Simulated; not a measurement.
**YbPd: restoring forces**

Aim: deform YbPd (atom 2 (Pd) moved by (0.021, 0.021, 0.000) Å) and compute stress, forces and field gradients with LAPW, PAW and all-electron datasets made for the crystal.

Computed with an electronic-structure code (DFT LDA, scalar-relativistic, unless a step's input says otherwise).

1 further run of the same task is left out (it didn't finish).

### 1 The system as given

The structure is cubic, space group Pm-3m (No. 221). The conventional cell has a = 3.453 Å, b = 3.453 Å, c = 3.453 Å, α = 90.00°, β = 90.00°, γ = 90.00°. Around Yb (site symmetry m-3m) lie 8 Pd at 2.99 Å. Pd (site symmetry m-3m) has 8 Yb at 2.99 Å as nearest neighbours.

As a file:

```
CELL_PARAMETERS angstrom
3.45284 0.00000 0.00000
0.00000 3.45284 0.00000
0.00000 0.00000 3.45284
ATOMIC_POSITIONS crystal
Yb 0.50000 0.50000 0.50000
Pd 0.00000 0.00000 0.00000
```

Atoms are numbered in the order of the input: Yb1, Pd2.

### 2 The deformed structure

Space group Pm-3m before, Amm2 after.

### 3 All-electron LAPW

input.yaml reads:

```yaml
crystal:
  lattice:
    - [3.45284, 0.0, 0.0]
    - [0.0, 3.45284, 0.0]
    - [0.0, 0.0, 3.45284]
  atoms:
    - { symbol: Yb, position: [0.5, 0.5, 0.5] }
    - { symbol: Pd, position: [0.0061436383, 0.0061436383, 0.0] }
kpoints:
  mp_grid: { grid: [12, 12, 12] }
scf:
  occupations: { method: fermi_dirac, width: 0.03 }
hamiltonian:
  xc: lda
  pseudopotentials: { kind: all_electron, lapw: { basis_error: 0.0005 } }
output:
  forces: true
  stress: true
  eigenvalues: true
```

On the command line:

```sh
$ dft run input.yaml --threads 1 --pin off --max-ram 3072MiB --backend cpu --events-out ev --progress --plain --runs-dir out
```

The log of the run:

```text
LAPW: plane waves up to 8.613 Å⁻¹, error target 5.0e-4 eV per atom; small_component_spin mean_spin; Pd in spheres of 1.383 Å, 28 of its electrons in bands, Dirac shells []; Yb in spheres of 1.583 Å, 34 of its electrons in bands, Dirac shells []
Engine: dft
Pseudopotentials: kind: all_electron
Pseudopotential: Yb, LAPW, valence charge 34, Koelling and Harmon's equation, gaussian nucleus
Pseudopotential: Pd, LAPW, valence charge 28, Koelling and Harmon's equation, gaussian nucleus
Functional definition: SPW92
  exchange = slater_x
  correlation = pw_c
Crystal: 2 atoms, lattice volume = 41.165 Å³
Basis set: ecut = 282.62381549293315 eV, 461 PW (Γ), exchange–correlation at level 2
Bands: 38, of which v1, the nominal top of the filled ones, is band 31 counted from 1 (30 counted from 0)
Symmetry: 4 space group operations
Space group: Amm2 (ITA 38), of the structure as read, at distance tolerance 3.5e-5 Å
k-points: 301 of 1728 (time reversal used)
Non-local potential: Yb, projectors of the file, none
Non-local potential: Pd, projectors of the file, none
Initial density: superposition of atomic densities (chi_scale 0.1, normalization cell)
Initial wavefunctions: plane waves of lowest kinetic energy (no species holds an atomic orbital)
Functional: x = slater, c = lda
iter 1 solved again at ethr=1.79e-3 eV; its pass at ethr=1.00e-1 eV (dr2=1.11e0 eV) is discarded
SCF iter   1: F=—  HF=-519492.795027 eV  |F-HF|=—  |Δ(HF+E_count)|=         —  Δρ=5.86e-2  dr2=1.11e0  ethr=1.79e-3  ⟨swp⟩=2.0  Hψ=71041  notcnv=0
preconditioner: auto → Kerker (q_TF=auto, 2.921 Å⁻¹)  [metal: Δε(μ)=0.002 eV  Ē_g=9.860 eV  σ=0.030 eV  W_gap=0.02  n_scr=18 (ndim 8)  ℏωp=32.7 eV  f_vac=0.000  D(μ)=26.41/eV (n_scr^D=894)]
SCF iter   2: F=—  HF=-519522.046934 eV  |F-HF|=—  |Δ(HF+E_count)|=    2.93e1  Δρ=4.14e-2  dr2=1.37e0  ethr=1.79e-3  ⟨swp⟩=3.0  Hψ=37107  notcnv=0  recentre
SCF iter   3: F=—  HF=-519492.256615 eV  |F-HF|=—  |Δ(HF+E_count)|=    2.98e1  Δρ=2.54e-2  dr2=5.28e-1  ethr=1.79e-3  ⟨swp⟩=3.0  Hψ=34121  notcnv=0
SCF iter   4: F=—  HF=-519489.769095 eV  |F-HF|=—  |Δ(HF+E_count)|=    2.49e0  Δρ=3.72e-2  dr2=1.26e0  ethr=8.51e-4  ⟨swp⟩=3.0  Hψ=34127  notcnv=0
SCF iter   5: F=—  HF=-519489.238475 eV  |F-HF|=—  |Δ(HF+E_count)|=   5.31e-1  Δρ=1.83e-2  dr2=3.02e-1  ethr=8.51e-4  ⟨swp⟩=2.0  Hψ=32804  notcnv=0
SCF iter   6: F=—  HF=-519489.111615 eV  |F-HF|=—  |Δ(HF+E_count)|=   1.27e-1  Δρ=1.00e-2  dr2=9.04e-2  ethr=4.86e-4  ⟨swp⟩=2.0  Hψ=34057  notcnv=0
iter 7 solved again at ethr=1.36e-6 eV; its pass at ethr=1.46e-4 eV (dr2=8.46e-4 eV) is discarded
SCF iter   7: F=—  HF=-519489.066891 eV  |F-HF|=—  |Δ(HF+E_count)|=   4.47e-2  Δρ=1.32e-3  dr2=8.46e-4  ethr=1.36e-6  ⟨swp⟩=2.0  Hψ=56767  notcnv=0
SCF iter   8: F=—  HF=-519489.068506 eV  |F-HF|=—  |Δ(HF+E_count)|=   1.61e-3  Δρ=1.36e-3  dr2=1.11e-3  ethr=1.36e-6  ⟨swp⟩=2.0  Hψ=33765  notcnv=0  recentre
SCF iter   9: F=—  HF=-519489.068364 eV  |F-HF|=—  |Δ(HF+E_count)|=   1.42e-4  Δρ=1.51e-3  dr2=1.80e-3  ethr=1.36e-6  ⟨swp⟩=2.0  Hψ=33788  notcnv=0
SCF iter  10: F=—  HF=-519489.066617 eV  |F-HF|=—  |Δ(HF+E_count)|=   1.75e-3  Δρ=3.78e-4  dr2=1.13e-4  ethr=1.36e-6  ⟨swp⟩=2.0  Hψ=33791  notcnv=0
SCF iter  11: F=—  HF=-519489.066706 eV  |F-HF|=—  |Δ(HF+E_count)|=   8.94e-5  Δρ=5.22e-4  dr2=2.49e-4  ethr=1.83e-7  ⟨swp⟩=2.0  Hψ=33764  notcnv=0  recentre
SCF iter  12: F=—  HF=-519489.066606 eV  |F-HF|=—  |Δ(HF+E_count)|=   1.00e-4  Δρ=9.83e-5  dr2=7.06e-6  ethr=1.83e-7  ⟨swp⟩=2.0  Hψ=33764  notcnv=0
SCF iter  13: F=—  HF=-519489.066593 eV  |F-HF|=—  |Δ(HF+E_count)|=   1.33e-5  Δρ=4.27e-5  dr2=1.06e-6  ethr=1.14e-8  ⟨swp⟩=2.0  Hψ=33770  notcnv=0
SCF iter  14: F=—  HF=-519489.066592 eV  |F-HF|=—  |Δ(HF+E_count)|=   7.20e-7  Δρ=1.99e-5  dr2=2.68e-7  ethr=1.72e-9  ⟨swp⟩=2.0  Hψ=33772  notcnv=0
SCF iter  15: F=-519489.066592 eV  HF=-519489.066592 eV  |F-HF|=7.10e-8  |Δ(HF+E_count)|=   2.71e-7  Δρ=5.94e-6  dr2=3.55e-8  ethr=4.33e-10  ⟨swp⟩=2.0  Hψ=33771  notcnv=0
SCF 1 converged in 15 iterations: F = -519489.066592 eV  dr2 = 3.55e-8
SCF converged after 15 iterations
Free energy (F): -519489.066592 eV
Harris-Foulkes:  -519489.066592 eV  (|F-HF|=7.10e-8)
Internal energy: -519489.046834 eV  (E = F + TS)
E sigma→0 (E₀):  -519489.056713 eV
Entropy (-TS):   -0.019758 eV (-9.879 meV/atom)
Fermi energy:    17.869601 eV
--- Per-component energies (eV) ---
  E_band       = -4634.471765
  E_kinetic    = 565761.592268
  E_xc         = -11559.835870
  E_electrostatic = -1073690.803232  (all electrons and nuclei)
  E_smearing   = -0.019758  (= −TS)
  E_closure    = 0.000000  (closes the sum)
  E_atoms      = -519480.265509  (free atoms, spherical and without spin; not in F)
  Σ components = -519489.066592   (vs F -519489.066592, Δ=0.00e0)
  Basis errors (estimates in eV, not in F): energy 8.2e-5 per atom: plane waves 5.9e-5 (3.1e-5 summed), levels above the bands 1.8e-117, relativity 5.0e-9, radial functions 2.2e-5, core shells 5.0e-7; eigenvalues (radial functions only) 5.0e-7; not estimated: angular momenta, meshes, grids; target (lapw.basis_error) 5.0e-4; muffin-tin radii Pd 1.383 Å, Yb 1.583 Å
--- Forces (eV/Å), atoms counted from 1 ---
  atom   1  Yb     0.05535002     0.05535002     0.00000000
  atom   2  Pd    -0.05534148    -0.05534148     0.00000000
  max |Σ_I F_I| component: 8.54e-6 eV/Å
--- Stress (GPa, compression-positive) ---
       -5.330621       0.014342       0.000000
        0.014342      -5.330621       0.000000
        0.000000       0.000000      -5.325876
  P = ⅓ Tr σ = -5.3290 GPa (-53.290 kbar)
--- Band table (eV; the first three rows and the last of 301) ---
  k-point 0: bands = ["-306.8876", "-306.8875", "-306.8796", "-306.8795", "-306.8795", "-156.9066", "-156.9065", "-156.9065", "-156.9017", "-156.9016", "-66.2238", "-33.2356", "-32.0250", "-32.0250", "-32.0247", "-5.4127", "-5.4125", "-5.4125", "11.6484", "13.9762", "13.9773", "15.5191", "15.5206", "15.5207", "17.6389", "17.6390", "17.6391", "17.6585", "17.6585", "17.6585", "17.6969", "20.6489", "20.6524", "25.2034", "25.2042", "25.2065", "25.7685", "25.7717"]
  k-point 1: bands = ["-306.8876", "-306.8875", "-306.8796", "-306.8795", "-306.8795", "-156.9066", "-156.9065", "-156.9065", "-156.9017", "-156.9016", "-66.2238", "-33.2351", "-32.0255", "-32.0248", "-32.0246", "-5.4404", "-5.4110", "-5.4108", "11.7781", "14.0079", "14.0414", "15.5006", "15.5023", "15.5271", "17.6425", "17.6443", "17.6444", "17.6501", "17.6659", "17.6660", "17.7044", "20.5820", "20.6453", "24.3119", "24.3122", "25.1634", "25.3818", "26.7570"]
  k-point 2: bands = ["-306.8876", "-306.8875", "-306.8796", "-306.8795", "-306.8795", "-156.9066", "-156.9065", "-156.9065", "-156.9017", "-156.9016", "-66.2237", "-33.2338", "-32.0268", "-32.0246", "-32.0243", "-5.5158", "-5.4064", "-5.4061", "12.1554", "14.0940", "14.2216", "15.4526", "15.4539", "15.5432", "17.6278", "17.6534", "17.6578", "17.6579", "17.6870", "17.6875", "17.7255", "20.3955", "20.5068", "23.3165", "23.3182", "24.7199", "25.0531", "28.0326"]
  k-point 300: bands = ["-306.8876", "-306.8875", "-306.8796", "-306.8795", "-306.8795", "-156.9066", "-156.9065", "-156.9065", "-156.9017", "-156.9016", "-66.2220", "-33.1912", "-32.0380", "-32.0380", "-32.0377", "-5.7126", "-5.7124", "-5.7124", "14.8527", "14.8528", "14.8529", "16.2407", "16.2409", "17.4931", "17.5977", "17.5983", "17.5986", "17.6476", "17.6476", "17.6476", "17.7166", "17.7166", "17.7166", "22.5455", "26.5153", "26.5262", "26.5292", "26.5980"]
```

Wall time 5.2 min (1 thread, shared host).

In short: pressure -5.33 GPa; no gap; largest force 0.078 eV/Å.

### 4 Frozen-core PAW

Changes to input.yaml since step 3:

```diff
@@ -14,3 +14,3 @@
   xc: lda
-  pseudopotentials: { kind: all_electron, lapw: { basis_error: 0.0005 } }
+  pseudopotentials: { kind: paw }
 output:
@@ -19 +19,2 @@
   eigenvalues: true
+  efg: { contact_densities: true }
```

On the command line:

```sh
$ dft run input.yaml --threads 1 --pin off --max-ram 3072MiB --backend cpu --events-out ev --progress --plain --runs-dir out
```

The log of the run:

```text
Pd, Yb: output.efg is read without spin–orbit coupling, which moves field gradients at and beside such atoms by some per cent and up to a factor of two; PAW files take it under magnetization.noncollinear and magnetization.spin_orbit
[... 1 set-up line as earlier in the session ...]
Pseudopotentials: kind: paw
Pseudopotential: Yb, paw, valence charge 24, recommended cutoff 420 eV (normal)
Pseudopotential: Pd, paw, valence charge 18, recommended cutoff 420 eV (normal)
[... 3 set-up lines as earlier in the session ...]
Crystal: 2 atoms, lattice volume = 41.165 Å³
Basis set: ecut = 420 eV, 799 PW (Γ)
Bands: 26, of which v1, the nominal top of the filled ones, is band 21 counted from 1 (20 counted from 0)
[... 2 set-up lines as earlier in the session ...]
k-points: 301 of 1728 (time reversal used)
Non-local potential: Yb, projectors of the file, l = 0: 3, l = 1: 2, l = 2: 2, l = 3: 3
Non-local potential: Pd, projectors of the file, l = 0: 2, l = 1: 2, l = 2: 2, l = 3: 1
PAW form: soft (Blöchl's): semilocal exchange-correlation on the pseudo side does not see the compensation charge
PAW frozen core: Yb, regenerated for the run's functional, and the local potential with it (the file was generated under x = pbe(κ = 0.804, μ = 0.2195149727645171), c = pbe(β = 0.06672455060314922))
PAW frozen core: Pd, regenerated for the run's functional, and the local potential with it (the file was generated under x = pbe(κ = 0.804, μ = 0.2195149727645171), c = pbe(β = 0.06672455060314922))
PAW one-centre angular grid: Yb, 590 points (default); XC on 64 Gauss nodes
PAW one-centre angular grid: Pd, 590 points (default); XC on 64 Gauss nodes
Initial density: superposition of atomic densities (neutral atoms: chi_scale 0, normalization atom), corrected by the library's trained network
Initial wavefunctions: pseudopotential atomic-orbital guess
[... 1 set-up line as earlier in the session ...]
SCF iter   1: F=—  HF=-20406.851838 eV  |F-HF|=—  |Δ(HF+E_count)|=         —  Δρ=4.08e-2  dr2=7.85e-1  ethr=1.77e-3  ⟨swp⟩=5.8  Hψ=35355  notcnv=0
preconditioner: auto → Kerker (q_TF=auto, 2.737 Å⁻¹)  [metal: Δε(μ)=0.011 eV  Ē_g=9.300 eV  σ=0.030 eV  W_gap=0.09  n_scr=18 (ndim 8)  ℏωp=32.7 eV  f_vac=0.000  D(μ)=2.29/eV (n_scr^D=26)]
SCF iter   2: F=—  HF=-20406.794099 eV  |F-HF|=—  |Δ(HF+E_count)|=   5.77e-2  Δρ=8.69e-3  dr2=4.82e-2  ethr=1.77e-3  ⟨swp⟩=1.9  Hψ=11828  notcnv=0  defer=69
SCF iter   3: F=—  HF=-20406.784287 eV  |F-HF|=—  |Δ(HF+E_count)|=   9.81e-3  Δρ=3.24e-3  dr2=7.56e-3  ethr=1.15e-4  ⟨swp⟩=2.4  Hψ=14333  notcnv=0  defer=187
SCF iter   4: F=—  HF=-20406.783348 eV  |F-HF|=—  |Δ(HF+E_count)|=   9.39e-4  Δρ=1.19e-3  dr2=7.06e-4  ethr=1.80e-5  ⟨swp⟩=2.1  Hψ=10906  notcnv=0  defer=187
SCF iter   5: F=—  HF=-20406.783565 eV  |F-HF|=—  |Δ(HF+E_count)|=   2.16e-4  Δρ=3.23e-4  dr2=4.02e-5  ethr=1.68e-6  ⟨swp⟩=2.0  Hψ=13878  notcnv=0  defer=187
SCF iter   6: F=—  HF=-20406.783536 eV  |F-HF|=—  |Δ(HF+E_count)|=   2.86e-5  Δρ=1.40e-4  dr2=4.65e-6  ethr=9.58e-8  ⟨swp⟩=2.1  Hψ=13967  notcnv=0  defer=187
SCF iter   7: F=—  HF=-20406.783536 eV  |F-HF|=—  |Δ(HF+E_count)|=   1.75e-7  Δρ=1.48e-4  dr2=3.13e-6  ethr=1.11e-8  ⟨swp⟩=2.0  Hψ=13671  notcnv=0  defer=187
SCF iter   8: F=—  HF=-20406.783533 eV  |F-HF|=—  |Δ(HF+E_count)|=   3.42e-6  Δρ=3.06e-5  dr2=3.12e-7  ethr=7.46e-9  ⟨swp⟩=2.0  Hψ=13667  notcnv=0  defer=187
SCF iter   9: F=—  HF=-20406.783533 eV  |F-HF|=—  |Δ(HF+E_count)|=   3.36e-8  Δρ=4.81e-5  dr2=2.56e-7  ethr=2.38e-10  ⟨swp⟩=10.1  Hψ=46593  notcnv=0
SCF iter  10: F=—  HF=-20406.783533 eV  |F-HF|=—  |Δ(HF+E_count)|=   2.80e-7  Δρ=1.83e-5  dr2=5.02e-8  ethr=2.38e-10  ⟨swp⟩=4.0  Hψ=40793  notcnv=0
SCF iter  11: F=-20406.783532 eV  HF=-20406.783532 eV  |F-HF|=2.69e-9  |Δ(HF+E_count)|=   3.41e-8  Δρ=3.40e-6  dr2=2.74e-9  ethr=1.20e-10  ⟨swp⟩=4.9  Hψ=30186  notcnv=0
SCF 1 converged in 11 iterations: F = -20406.783532 eV  dr2 = 2.74e-9
SCF converged after 11 iterations
Free energy (F): -20406.783532 eV
Harris-Foulkes:  -20406.783532 eV  (|F-HF|=2.69e-9)
Internal energy: -20406.763710 eV  (E = F + TS)
E sigma→0 (E₀):  -20406.773621 eV
Entropy (-TS):   -0.019822 eV (-9.911 meV/atom)
Fermi energy:    16.217847 eV
--- Per-component energies (eV) ---
  E_band       = -66.183814
  E_kinetic    = 876.948754
  E_local      = -7354.710636  (includes V_loc(G=0)·N_el)
  E_nonlocal   = 772.270765
  E_hartree    = 3136.096668
  E_xc         = -332.690583
  E_vxc        = -418.339373  (∫ρ·V_xc dr)
  E_paw        = -10738.387551  (= ΣΔE_a)
  E_vpaw       = -214.546103  (= ΣTr[D̂ρ^β])
  E_aug_tail   = 0.000177  (compensation charges beyond the density's cutoff)
  E_ewald      = -6769.155804
  E_core_change = 2.864499  (= ΣΔE_core)
  E_smearing   = -0.019822  (= −TS)
  E_closure    = 0.000000  (closes the sum)
  Σ components = -20406.783532   (vs F -20406.783532, Δ=0.00e0)
--- Forces (eV/Å), atoms counted from 1 ---
  atom   1  Yb     0.05522114     0.05522114     0.00000000
  atom   2  Pd    -0.05522165    -0.05522165     0.00000000
  max |Σ_I F_I| component: 5.18e-7 eV/Å
--- Stress (GPa, compression-positive) ---
       -5.333196       0.014402       0.000000
        0.014402      -5.333196       0.000000
        0.000000       0.000000      -5.328492
  P = ⅓ Tr σ = -5.3316 GPa (-53.316 kbar)
--- PAW observables at the nuclei: V_zz in 10²¹ V/m², potentials from the cell's mean, atoms counted from 1 ---
  atom   1  Yb V_zz =    -0.009232   η = 0.8133   by run symmetry: allowed
            electrostatic potential = -13565.634161 V   contact ρ = 6404811.278581 e/Å³
  atom   2  Pd V_zz =    -0.014600   η = 0.2282   by run symmetry: allowed
            electrostatic potential = -7252.050757 V   contact ρ = 862134.406358 e/Å³
--- Band table (eV; the first three rows and the last of 301) ---
  k-point 0: bands = ["-67.9088", "-34.8959", "-33.6968", "-33.6968", "-33.6965", "-7.0688", "-7.0686", "-7.0685", "9.9966", "12.3271", "12.3282", "13.8677", "13.8691", "13.8693", "15.9874", "15.9875", "15.9876", "16.0070", "16.0070", "16.0070", "16.0456", "18.9929", "18.9963", "23.5466", "23.5474", "23.5497"]
  k-point 1: bands = ["-67.9087", "-34.8954", "-33.6973", "-33.6966", "-33.6964", "-7.0965", "-7.0671", "-7.0668", "10.1264", "12.3588", "12.3923", "13.8492", "13.8509", "13.8757", "15.9910", "15.9929", "15.9929", "15.9987", "16.0144", "16.0145", "16.0531", "18.9261", "18.9894", "22.6571", "22.6574", "23.5067"]
  k-point 2: bands = ["-67.9086", "-34.8941", "-33.6985", "-33.6964", "-33.6961", "-7.1719", "-7.0624", "-7.0622", "10.5038", "12.4450", "12.5722", "13.8015", "13.8027", "13.8919", "15.9763", "16.0019", "16.0063", "16.0065", "16.0355", "16.0359", "16.0741", "18.7397", "18.8514", "21.6617", "21.6635", "23.0644"]
  k-point 300: bands = ["-67.9069", "-34.8515", "-33.7098", "-33.7097", "-33.7094", "-7.3684", "-7.3682", "-7.3681", "13.2027", "13.2028", "13.2029", "14.5885", "14.5887", "15.8420", "15.9436", "15.9442", "15.9445", "15.9960", "15.9961", "15.9961", "16.0650", "16.0650", "16.0651", "20.8844", "24.8620", "24.8731"]
```

Run time: 40 s. Hardware: 1 thread, shared host.

This run gives: pressure -5.33 GPa; no gap; largest force 0.078 eV/Å.

(Part 1 of 2 ends here.)
